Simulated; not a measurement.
# TaCo: band structure with LDA

TaCo:

```
Ta Co
1.0
     3.06840    0.00000    0.00000
     0.00000    3.06840    0.00000
     0.00000    0.00000    3.06840
Ta Co
1 1
Direct
  0.00000 0.00000 0.00000
  0.50000 0.50000 0.50000
```

The cell comes from a database or a generator and needn't be the stable form of this composition.

```yaml
Program: an electronic-structure code
Task: band structure
Functional: LDA
Potentials_or_basis: all-electron LAPW, scalar-relativistic
Cutoff: 289 eV (chosen from the basis error)
Basis_error_allowed: 0.001 eV/atom
k_mesh: 9 × 9 × 9
Occupations: fermi-dirac, width 0.05 eV
Spin: collinear spin, ferromagnetic start
Starting_moments: "[0.0, 2.0] μB"
```

```yaml
Pressure: -16.1 GPa
Band_gap_along_the_path: none (metal or under the smearing width)
Net_moment: 0.00 μB per cell
Absolute_moment: 0.00 μB per cell
```

Levels at the corners of the path, in eV from the Fermi level:
Spin up:
```
point  band 28  band 29  band 30  band 31  band 32  band 33
    Γ    -1.67    -1.67     0.54     0.54     4.06     4.06
    X    -1.60    -1.60    -1.18    -0.12     0.36     0.36
    M    -0.70    -0.43     0.55     0.55     1.09     3.36
    Γ    -1.67    -1.67     0.54     0.54     4.06     4.06
    R    -2.32    -2.32    -0.67    -0.67     5.30     5.31
    X    -1.60    -1.60    -1.18    -0.12     0.36     0.36
```
Spin down:
| point | band 28 | band 29 | band 30 | band 31 | band 32 | band 33 |
| --- | --- | --- | --- | --- | --- | --- |
| Γ | -1.67 | -1.67 | 0.54 | 0.54 | 4.06 | 4.06 |
| X | -1.60 | -1.60 | -1.18 | -0.12 | 0.36 | 0.36 |
| M | -0.70 | -0.43 | 0.55 | 0.55 | 1.09 | 3.36 |
| Γ | -1.67 | -1.67 | 0.54 | 0.54 | 4.06 | 4.06 |
| R | -2.32 | -2.32 | -0.67 | -0.67 | 5.30 | 5.31 |
| X | -1.60 | -1.60 | -1.18 | -0.12 | 0.36 | 0.36 |

Wall time 33 s on 2 threads of Arm Neoverse V2, with other jobs on the host, peak memory 0.47 GiB.

Caveat: the starting moments collapsed, and a magnetic state may lie lower; spin-orbit coupling is left out, which moves the levels of the heavy elements; the starting moments weren't kept.
